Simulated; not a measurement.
# C₂H₃AlO: single points with varied inputs, part 2 of 2

Gaussian basis; the settings change from run to run. The steps go on from the part before.

## Step 7: PBE0-DH/aug-cc-pVTZ

Set apart from the defaults: atoms shaken by 0.03 Å, high accuracy.

Input file in.yaml:

```yaml
crystal:
  periodic: [false, false, false]
  atoms:
    - {symbol: C, position_ang: [-0.748365, 0.409176, -0.380539]}
    - {symbol: C, position_ang: [-0.002605, 0.608079, 0.751326]}
    - {symbol: Al, position_ang: [0.854781, -0.897798, 0.030666]}
    - {symbol: O, position_ang: [-0.356344, -0.657240, -1.149827]}
    - {symbol: H, position_ang: [-1.575157, 0.933189, -0.816436]}
    - {symbol: H, position_ang: [-0.192955, 1.427840, 1.434339]}
    - {symbol: H, position_ang: [2.071147, -1.975389, 0.113967]}
basis:
  gaussian: {orbitals: aug-cc-pVTZ}
hamiltonian: {xc: {name: PBE0-DH}}
accuracy: high
```

Command:

```sh
$ dft run in.yaml --threads 2 --pin off --events-out ev --progress --plain --max-ram 4352MiB
```

Standard output:

```text
Functional definition: PBE0-DH
  name "PBE0-DH"
  cite "Brémond & Adamo, J. Chem. Phys. 135, 024106 (2011) doi:10.1063/1.3604569"
  cite "Perdew, Burke & Ernzerhof, Phys. Rev. Lett. 77, 3865 (1996) doi:10.1103/PhysRevLett.77.3865"
  parameter a = 1/2
  parameter c = 1/8
  exchange = (1 - a)*pbe_x + a*exact_x
  correlation = (1 - c)*pbe_c + c*(mp2_os + mp2_ss)
3850 factors; integrals over basis functions are off by at most 2.8e-9 eV
mean field evaluation 1: about -10750.3110 eV, gradient 5.5e1 eV
mean field evaluation 2: about -10750.4151 eV, gradient 5.5e1 eV
mean field evaluation 4: about -10756.7180 eV, gradient 6.3e0 eV
mean field evaluation 8: about -10756.7937 eV, gradient 4.6e-1 eV
mean field evaluation 16: about -10756.7942 eV, gradient 1.8e-4 eV
mean field -10756.79424111 eV, -395.3048971438 hartree, gradient 3.2e-8 eV, S^2 0.000000; 0 other end points of the search recorded, 0 dependent functions left out
8 core orbitals not correlated: weight in the atoms' cores, before any rotation towards them, 1.000 or more for the frozen orbitals, at most 0.000 for the correlated occupied ones
reference -10756.79424426 eV, -395.3048972597 hartree; 10, 10 occupied and 239, 239 virtual orbitals, 3850 factors
second order -21.22829473 eV of doubles, -0.00000000 eV of singles
Total energy: -10759.44778110 eV, -395.4024129400 hartree
```

It took 34 s on 2 threads of Arm Neoverse V1, shared host; peak memory 1.8 GiB.

## Step 8: PBE0/cc-pVTZ-DK

Options: D3(BJ) with three-body dispersion, high accuracy.

Input file in.yaml:

```yaml
crystal:
  periodic: [false, false, false]
  atoms:
    - {symbol: C, position_ang: [-0.736860, 0.412440, -0.408761]}
    - {symbol: C, position_ang: [-0.022471, 0.626234, 0.717675]}
    - {symbol: Al, position_ang: [0.912946, -0.878048, 0.054796]}
    - {symbol: O, position_ang: [-0.335368, -0.645430, -1.187844]}
    - {symbol: H, position_ang: [-1.595273, 0.966472, -0.791079]}
    - {symbol: H, position_ang: [-0.213918, 1.413687, 1.427912]}
    - {symbol: H, position_ang: [2.052144, -1.963457, 0.141601]}
basis:
  gaussian: {orbitals: cc-pVTZ-DK}
hamiltonian: {xc: {name: PBE0}, dispersion: d3bjatm}
accuracy: high
output: {forces: true}
```

Same command.

Standard output:

```text
Functional definition: PBE0
  name "PBE0"
  cite "Adamo & Barone, J. Chem. Phys. 110, 6158 (1999) doi:10.1063/1.478522"
  cite "Perdew, Burke & Ernzerhof, Phys. Rev. Lett. 77, 3865 (1996) doi:10.1103/PhysRevLett.77.3865"
  parent pbe
  parameter a = 0.25
  parameter kappa = 0.804
  parameter beta = 0.06672455060314922
  exchange = (1 - a)*pbe_x(kappa = kappa, mu = beta*pi^2/3) + a*exact_x
  correlation = pbe_c(beta = beta)
2880 factors; integrals over basis functions are off by at most 2.7e-9 eV
mean field evaluation 1: about -10766.5298 eV, gradient 6.0e1 eV
mean field evaluation 2: about -10757.4534 eV, gradient 8.4e1 eV
mean field evaluation 4: about -10773.9425 eV, gradient 8.7e0 eV
mean field evaluation 8: about -10774.2536 eV, gradient 9.0e-1 eV
mean field evaluation 16: about -10774.2551 eV, gradient 7.9e-5 eV
mean field -10774.25510992 eV, -395.9465722370 hartree, gradient 3.6e-8 eV, S^2 0.000000; 0 other end points of the search recorded, 0 dependent functions left out
the calculation of the forces begins
reference -10774.25511280 eV, -395.9465723431 hartree; 18, 18 occupied and 148, 148 virtual orbitals, 2880 factors
Total energy: -10774.35591006 eV, -395.9502765741 hartree
Relativity: scalar
Atom 0 at    -0.736860     0.412440    -0.408761 Å, force    -0.012989     0.035732     0.021530 eV/Å
Atom 1 at    -0.022471     0.626234     0.717675 Å, force    -0.068994     0.074991     0.007374 eV/Å
Atom 2 at     0.912946    -0.878048     0.054796 Å, force     0.177200    -0.087849     0.108790 eV/Å
Atom 3 at    -0.335368    -0.645430    -1.187844 Å, force    -0.128636     0.016970    -0.133534 eV/Å
Atom 4 at    -1.595273     0.966472    -0.791079 Å, force     0.020307    -0.012398     0.011315 eV/Å
Atom 5 at    -0.213918     1.413687     1.427912 Å, force     0.004671    -0.017204    -0.014050 eV/Å
Atom 6 at     2.052144    -1.963457     0.141601 Å, force     0.008441    -0.010244    -0.001425 eV/Å
Dipole moment:     0.155522    -0.004173     0.184762 e Å
```

Wall time 14 s (2 threads of Arm Neoverse V1, shared host); peak memory 0.72 GiB.

Largest force 0.226 eV/Å, dipole 1.16 D.

## Step 9: BHLYP/def2-mTZVP

Options: charge +1, multiplicity 2, finite nuclei, D4 dispersion.

in.yaml: that of step 8 with these lines changed.

```diff
@@ -11,5 +11,6 @@
 basis:
-  gaussian: {orbitals: cc-pVTZ-DK}
-hamiltonian: {xc: {name: PBE0}, dispersion: d3bjatm}
-accuracy: high
+  gaussian: {orbitals: def2-mTZVP, nuclear_model: gaussian}
+total_charge: 1
+magnetization: {spin_polarized: true, initial_magnetization: 1}
+hamiltonian: {xc: {name: BHLYP}, dispersion: d4}
 output: {forces: true}
```

Launched as before.

Standard output:

```text
Functional definition: BHLYP
  name "BHLYP"
  cite "Becke, J. Chem. Phys. 98, 1372 (1993) doi:10.1063/1.464304"
  cite "Becke, Phys. Rev. A 38, 3098 (1988) doi:10.1103/PhysRevA.38.3098"
  cite "Lee, Yang & Parr, Phys. Rev. B 37, 785 (1988) doi:10.1103/PhysRevB.37.785"
  parameter a = 0.5
  exchange = (1 - a)*b88_x + a*exact_x
  correlation = lyp_c
863 factors; integrals over basis functions are off by at most 1.0e-3 eV
mean field evaluation 1: about -10737.5589 eV, gradient 5.9e1 eV
mean field evaluation 2: about -10682.6943 eV, gradient 1.1e2 eV
mean field evaluation 4: about -10755.5503 eV, gradient 1.6e1 eV
mean field evaluation 8: about -10756.6505 eV, gradient 5.1e-1 eV
mean field evaluation 16: about -10756.6551 eV, gradient 2.4e-3 eV
mean field -10756.65509466 eV, -395.2997836061 hartree, gradient 5.0e-5 eV, S^2 0.772028; 0 other end points of the search recorded, 0 dependent functions left out
the calculation of the forces begins
reference -10756.65525252 eV, -395.2997894072 hartree; 18, 17 occupied and 75, 76 virtual orbitals, 863 factors
Total energy: -10756.78582207 eV, -395.3045877497 hartree
Atom 0 at    -0.736860     0.412440    -0.408761 Å, force    -2.290957    -0.890146    -3.864121 eV/Å
Atom 1 at    -0.022471     0.626234     0.717675 Å, force     0.795684     0.184723     1.192325 eV/Å
Atom 2 at     0.912946    -0.878048     0.054796 Å, force     2.530697    -2.106140     0.557993 eV/Å
Atom 3 at    -0.335368    -0.645430    -1.187844 Å, force    -0.949754     2.824285     2.230591 eV/Å
Atom 4 at    -1.595273     0.966472    -0.791079 Å, force     0.307161    -0.260060     0.064521 eV/Å
Atom 5 at    -0.213918     1.413687     1.427912 Å, force     0.011649    -0.153394    -0.169380 eV/Å
Atom 6 at     2.052144    -1.963457     0.141601 Å, force    -0.404479     0.400733    -0.011929 eV/Å
Dipole moment:     0.013997     0.287157     0.361526 e Å
```

Run time: 3 s. Hardware: 2 threads of Arm Neoverse V1, shared host.

Largest force 4.580 eV/Å, ⟨S²⟩ 0.772.

## Step 10: PBEsol/pcseg-2

This run has density fitting with cc-pVTZ-jkfit.

in.yaml: that of step 9 with these lines changed.

```diff
@@ -11,6 +11,4 @@
 basis:
-  gaussian: {orbitals: def2-mTZVP, nuclear_model: gaussian}
-total_charge: 1
-magnetization: {spin_polarized: true, initial_magnetization: 1}
-hamiltonian: {xc: {name: BHLYP}, dispersion: d4}
+  gaussian: {orbitals: pcseg-2, fitting: {mean_field: cc-pVTZ-jkfit}}
+hamiltonian: {xc: {name: PBEsol}}
 output: {forces: true}
```

Launched as before.

Standard output:

```text
Functional definition: PBEsol
  name "PBEsol"
  cite "Perdew et al., Phys. Rev. Lett. 100, 136406 (2008) doi:10.1103/PhysRevLett.100.136406"
  cite "Perdew, Burke & Ernzerhof, Phys. Rev. Lett. 77, 3865 (1996) doi:10.1103/PhysRevLett.77.3865"
  parent pbesol
  exchange = pbesol_x
  correlation = pbesol_c
448 factors; integrals over basis functions are off by at most 8.0e-1 eV
mean field evaluation 1: about -10717.9237 eV, gradient 7.4e1 eV
mean field evaluation 2: about -10647.0003 eV, gradient 1.6e2 eV
mean field evaluation 4: about -10727.5719 eV, gradient 3.7e1 eV
mean field evaluation 8: about -10730.5760 eV, gradient 2.0e-1 eV
mean field evaluation 16: about -10730.5765 eV, gradient 2.5e-5 eV
mean field -10730.57650655 eV, -394.3414131698 hartree, gradient 2.5e-5 eV, S^2 0.000000; 0 other end points of the search recorded, 0 dependent functions left out
the calculation of the forces begins
reference -10730.57655304 eV, -394.3414148781 hartree; 18, 18 occupied and 148, 148 virtual orbitals, 448 factors
Total energy: -10730.57655304 eV, -394.3414148781 hartree
Atom 0 at    -0.736860     0.412440    -0.408761 Å, force     0.048839    -0.089448    -0.052495 eV/Å
Atom 1 at    -0.022471     0.626234     0.717675 Å, force     0.189161     0.000647     0.232758 eV/Å
Atom 2 at     0.912946    -0.878048     0.054796 Å, force     0.078219     0.034810     0.135394 eV/Å
Atom 3 at    -0.335368    -0.645430    -1.187844 Å, force    -0.125038    -0.238369    -0.435460 eV/Å
Atom 4 at    -1.595273     0.966472    -0.791079 Å, force    -0.281331     0.174609    -0.132350 eV/Å
Atom 5 at    -0.213918     1.413687     1.427912 Å, force    -0.037979     0.250324     0.254456 eV/Å
Atom 6 at     2.052144    -1.963457     0.141601 Å, force     0.128128    -0.132572    -0.002304 eV/Å
Dipole moment:     0.161963    -0.011018     0.184381 e Å
```

It took 1.9 s on 2 threads of Arm Neoverse V1, shared host.

Largest force 0.512 eV/Å, dipole 1.18 D.

## Step 11: The runs in one table

| level | charge | multiplicity | geometry | functions | energy (eV) | time |
| --- | --- | --- | --- | --- | --- | --- |
| r2SCAN0/6-31G* | 0 | 1 | relaxed | 70 | -10761.933 | 2.2 s |
| B3LYP5/def2-TZVPD | 0 | 1 | relaxed | 184 | -10765.168 | 4.1 s |
| wB97M-V/def2-mTZVP | 0 | 1 | scaled | 93 | -10763.411 | 2.9 s |
| B2GP-PLYP/6-31G* | 0 | 1 | shaken | 70 | -10750.188 | 12 s |
| PBE0/cc-pVDZ | 0 | 1 | relaxed | 75 | -10758.277 | 1.4 s |
| PBE0-DH/aug-cc-pVTZ | 0 | 1 | shaken | 257 | -10759.448 | 34 s |
| PBE0/cc-pVTZ-DK | 0 | 1 | relaxed | 166 | -10774.356 | 14 s |
| BHLYP/def2-mTZVP | 1 | 2 | relaxed | 93 | -10756.786 | 3 s |
| PBEsol/pcseg-2 | 0 | 1 | relaxed | 166 | -10730.577 | 1.9 s |

## Step 12: What came out

This closing draws on all 2 parts.

| quantity | value |
| --- | --- |
| runs | 9 |
| quickest | PBE0/cc-pVDZ, 1.4 s |
| slowest | PBE0-DH/aug-cc-pVTZ, 34 s |
| spread of total energies, same state and geometry | 43.8 eV |
| dipole, same state and geometry | 1.16 to 1.29 D |

In words: PBE0-DH/aug-cc-pVTZ took 23 times as long as PBE0/cc-pVDZ. The jobs differ in tasks and options as well as level. Total energies at one charge and spin differ by 44 eV between levels, so only differences within one level mean anything. Some of these runs are scalar-relativistic and others not, which shifts the totals of all-electron atoms past neon by eV; core potentials, where a basis has them, take the core out of the total altogether. At the PBE0-D4/def2-TZVP geometry and in the same state, runs without warnings or point charges leave forces up to 1.10 eV/Å (PBE0/cc-pVDZ), against 36.8 eV/Å where the atoms were moved. At that geometry and state the dipole changes by 11 % between the lowest and highest value.
